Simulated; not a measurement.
# Te: energies, forces and stress near the listed structure

Aim: see how energy, forces, stress and gap of Te answer to further strains and shifts, swapped elements. Nothing is relaxed unless a step says so.

Program: an electronic-structure code. Level of theory: DFT PBE, scalar-relativistic, plane waves, PAW. These are calculated values, not measurements.

1 further run of the same task is left out (set aside as unsound or not needed).

## Step 1: The structure to begin with

The structure is trigonal, space group P3_121 (No. 152). Conventional cell: a = 4.458 Å, b = 4.458 Å, c = 5.925 Å, α = 90.00°, β = 90.00°, γ = 120.00°. Te (site symmetry 2) is surrounded by 2 Te at 2.79 Å.

Coordinates:

```xyz
3
Lattice="4.4580 0.0000 0.0000 -2.2290 3.8607 0.0000 0.0000 0.0000 5.9250" Properties=species:S:1:pos:R:3 pbc="T T T"
Te    1.0922    3.8607    1.9750
Te   -1.6606    2.8763    3.9500
Te    0.5684    0.9845    0.0000
```

The structure comes from the Crystallography Open Database.

## Step 2: Substitution of an element, cell strained: Te → Se, first probe

The change: Se takes all sites of Te, and lengths are scaled by 0.922 as a first guess of the size; strain xx, yy, zz, yz, xz, xy = +2.8, +2.8, +8.8, +0.0, +0.0, +0.0 %; atoms moved by 0.06 Å root mean square, at most 0.06 Å.

Contents of input.yaml:

```yaml
crystal:
  lattice:
    - [4.2253593384, 0.0, 0.0]
    - [-2.1126796693, 3.6592685272, 0.0]
    - [0.0, 0.0, 5.9434829087]
  atoms:
    - { symbol: Se, position: [0.7584589518, 0.0, 0.3333333333] }
    - { symbol: Se, position: [0.0, 0.7584589518, 0.6666666667] }
    - { symbol: Se, position: [0.2415410482, 0.2415410482, 0.0] }
basis:
  ecutwfc: 420
kpoints:
  mp_grid: { grid: [6, 6, 4] }
hamiltonian:
  xc: pbe
scf:
  occupations: { method: gaussian, width: 0.1 }
output:
  forces: true
  stress: true
  eigenvalues: true
```

Started as:

```sh
dft run input.yaml --threads 1 --pin off --max-ram 1331MiB --backend cpu --events-out ev --progress --plain --runs-dir out
```

The log of the run (excerpt; [...] marks lines left out):

```text
[...]
SCF converged after 7 iterations
Free energy (F): -16406.556625 eV
[...]
E sigma→0 (E₀):  -16406.555536 eV
Entropy (-TS):   -0.002177 eV (-0.726 meV/atom)
Fermi energy:    5.073800 eV
[...]
--- Forces (eV/Å), atoms counted from 1 ---
  atom   1  Se     0.97327349     0.00000000     0.00000000
  atom   2  Se    -0.48663674     0.84287957    -0.00000000
  atom   3  Se    -0.48663674    -0.84287957     0.00000000
[...]
--- Stress (GPa, compression-positive) ---
       -4.683058      -0.000000      -0.000000
       -0.000000      -4.683058       0.000000
       -0.000000       0.000000     -13.741448
  P = ⅓ Tr σ = -7.7025 GPa (-77.025 kbar)
--- Band table (eV; the first three rows and the last of 24) ---
[...]
```

Run time: 2.5 s. Hardware: 1 thread of an x86-64 CPU, shared host; peak memory 0.43 GiB.

## Step 3: One element swapped, cell strained: Te → Se

input.yaml: that of step 2 with these lines changed.

```diff
@@ -12,3 +12,3 @@
 kpoints:
-  mp_grid: { grid: [6, 6, 4] }
+  mp_grid: { grid: [12, 12, 8] }
 hamiltonian:
```

Started as:

```sh
dft run input.yaml --threads 1 --pin off --max-ram 1331MiB --backend cpu --events-out ev --progress --plain --runs-dir out
```

The log of the run (excerpt; [...] marks lines left out):

```text
Warning: RAYON_NUM_THREADS=1 ignored (pool sized by the plan → 1); use --threads N
[...]
Pseudopotentials: kind: paw
Pseudopotential: Se, paw, valence charge 16, recommended cutoff 420 eV (normal), Se.paw
Functional definition: PBE
[...]
Crystal: 3 atoms, lattice volume = 91.896 Å³
Basis set: ecut = 420 eV, 1777 PW (Γ), exchange–correlation on 60×60×80 points (8 copies of the dense FFT grid, shifted against one another)
Bands: 29, of which v1, the nominal top of the filled ones, is band 24 counted from 1 (23 counted from 0)
Symmetry: 6 space group operations
Space group: P3121 (ITA 152), of the structure as read, at distance tolerance 4.5e-5 Å
k-points: 131 of 1152 (time reversal used)
[...]
SCF iter   1: F=—  HF=-16406.556362 eV  |F-HF|=—  |Δ(HF+E_count)|=         —  Δρ=1.69e-3  dr2=1.81e-3  ethr=1.77e-3  ⟨swp⟩=5.8  Hψ=15346  notcnv=0
[...]
SCF iter   6: F=-16406.557109 eV  HF=-16406.557109 eV  |F-HF|=7.36e-8  |Δ(HF+E_count)|=   4.43e-6  Δρ=9.85e-6  dr2=8.61e-8  ethr=2.08e-10  ⟨swp⟩=6.6  Hψ=19637  notcnv=0
[...]
SCF converged after 6 iterations
Free energy (F): -16406.557109 eV
[...]
E sigma→0 (E₀):  -16406.556866 eV
Entropy (-TS):   -0.000485 eV (-0.162 meV/atom)
Fermi energy:    5.135843 eV
[...]
--- Forces (eV/Å), atoms counted from 1 ---
  atom   1  Se     0.95982197     0.00000000     0.00000000
  atom   2  Se    -0.47991099     0.83123021    -0.00000000
  atom   3  Se    -0.47991099    -0.83123021     0.00000000
[...]
--- Stress (GPa, compression-positive) ---
       -4.631297      -0.000000      -0.000000
       -0.000000      -4.631297       0.000000
       -0.000000       0.000000     -13.854032
  P = ⅓ Tr σ = -7.7055 GPa (-77.055 kbar)
--- Band table (eV; the first three rows and the last of 131) ---
[...]
```

Wall time 13 s (1 thread of an x86-64 CPU, shared host); peak memory 0.62 GiB.

## Step 4: A change within a subgroup

Against the listed cell: strain xx, yy, zz, yz, xz, xy = +5.2, +2.0, -5.4, +0.1, -0.1, -2.7 %; atoms moved by 0.06 Å root mean square, at most 0.07 Å.

Contents of input.yaml:

```yaml
crystal:
  lattice:
    - [4.6881659708, -0.1208563653, -0.0046808994]
    - [-2.448747668, 3.9996192166, 0.0046568942]
    - [-0.00622125, 0.003555, 5.6049315]
  atoms:
    - { symbol: Te, position: [0.7490755931, -0.0110915526, 0.3273962154] }
    - { symbol: Te, position: [-0.0110915526, 0.7490755931, 0.6726037846] }
    - { symbol: Te, position: [0.2620159594, 0.2620159594, 0.0] }
basis:
  ecutwfc: 420
kpoints:
  mp_grid: { grid: [9, 9, 6] }
hamiltonian:
  xc: pbe
scf:
  occupations: { method: gaussian, width: 0.05 }
output:
  forces: true
  stress: true
  eigenvalues: true
```

Started as:

```sh
dft run input.yaml --threads 1 --pin off --max-ram 1331MiB --backend cpu --events-out ev --progress --plain --runs-dir out
```

The log of the run (excerpt; [...] marks lines left out):

```text
Warning: 1 symmetry operations that the atoms keep within the bar at which the run's group was sought (crystal.symmetry.tolerance 1.0e-5, or twice it) were not taken beside the 1 unitary ones that the detection took (of a slab, those that keep its plane). If the more symmetric cell is [...]
Warning: RAYON_NUM_THREADS=1 ignored (pool sized by the plan → 1); use --threads N
[...]
[... 1 set-up line as earlier in the session ...]
Pseudopotential: Te, paw, valence charge 16, recommended cutoff 420 eV (normal), Te.paw
[... 1 set-up line as earlier in the session ...]
[...]
Crystal: 3 atoms, lattice volume = 103.438 Å³
Basis set: ecut = 420 eV, 2009 PW (Γ), exchange–correlation on 64×64×80 points (8 copies of the dense FFT grid, shifted against one another)
Bands: 29, of which v1, the nominal top of the filled ones, is band 24 counted from 1 (23 counted from 0)
Symmetry: 1 space group operations
Space group: P1 (ITA 1), of the structure as read, at distance tolerance 4.7e-5 Å
k-points: 244 of 486 (time reversal used)
[...]
SCF iter   1: F=—  HF=-20939.674670 eV  |F-HF|=—  |Δ(HF+E_count)|=         —  Δρ=1.24e-3  dr2=1.28e-3  ethr=1.77e-3  ⟨swp⟩=7.4  Hψ=33368  notcnv=0
[...]
SCF iter   7: F=-20939.674985 eV  HF=-20939.674985 eV  |F-HF|=4.84e-9  |Δ(HF+E_count)|=   5.90e-8  Δρ=2.68e-6  dr2=9.64e-9  ethr=2.08e-10  ⟨swp⟩=9.3  Hψ=31174  notcnv=0
[...]
SCF converged after 7 iterations
Free energy (F): -20939.674985 eV
[...]
E sigma→0 (E₀):  -20939.674985 eV
Entropy (-TS):   -0.000000 eV (-0.000 meV/atom)
Fermi energy:    8.799716 eV
[...]
--- Forces (eV/Å), atoms counted from 1 ---
  atom   1  Te    -0.90588010    -0.00015920     0.38783706
  atom   2  Te     0.45277620    -0.78479853    -0.38798424
  atom   3  Te     0.45309952     0.78495029     0.00014720
[...]
--- Stress (GPa, compression-positive) ---
        3.409165       0.696154      -1.053894
        0.696154       4.214047       0.609430
       -1.053895       0.609430       6.866263
  P = ⅓ Tr σ = 4.8298 GPa (48.298 kbar)
--- Band table (eV; the first three rows and the last of 244) ---
[...]
```

Run time: 31 s. Hardware: 1 thread of an x86-64 CPU, shared host; peak memory 0.85 GiB.

## Step 5: Summary of results

| step | case | energy (meV/atom) | pressure (GPa) | largest force (eV/Å) | gap on the mesh (eV) |
| --- | --- | --- | --- | --- | --- |
| 3 | one element swapped, cell strained: Te → Se | n/a | -7.7 | 0.96 | 0.00 |
| 4 | a change within a subgroup | +0.0 | 4.8 | 0.99 | 0.30 |

Energies are counted from step 4, with the smearing taken to zero. Other atoms or functionals have another zero of energy (n/a). A gap of 0.00 means none on the mesh at this level.

Spin-orbit coupling is left out, which matters for the bands of Te. Spin polarisation is off in the runs that give these values; a magnetic solution could lie lower.

These are semilocal Kohn-Sham gaps, which aren't the measured quantity. Such gaps usually fall short of the measured ones; spin-orbit coupling, left out here, narrows gaps with Te, so the two errors partly cancel.
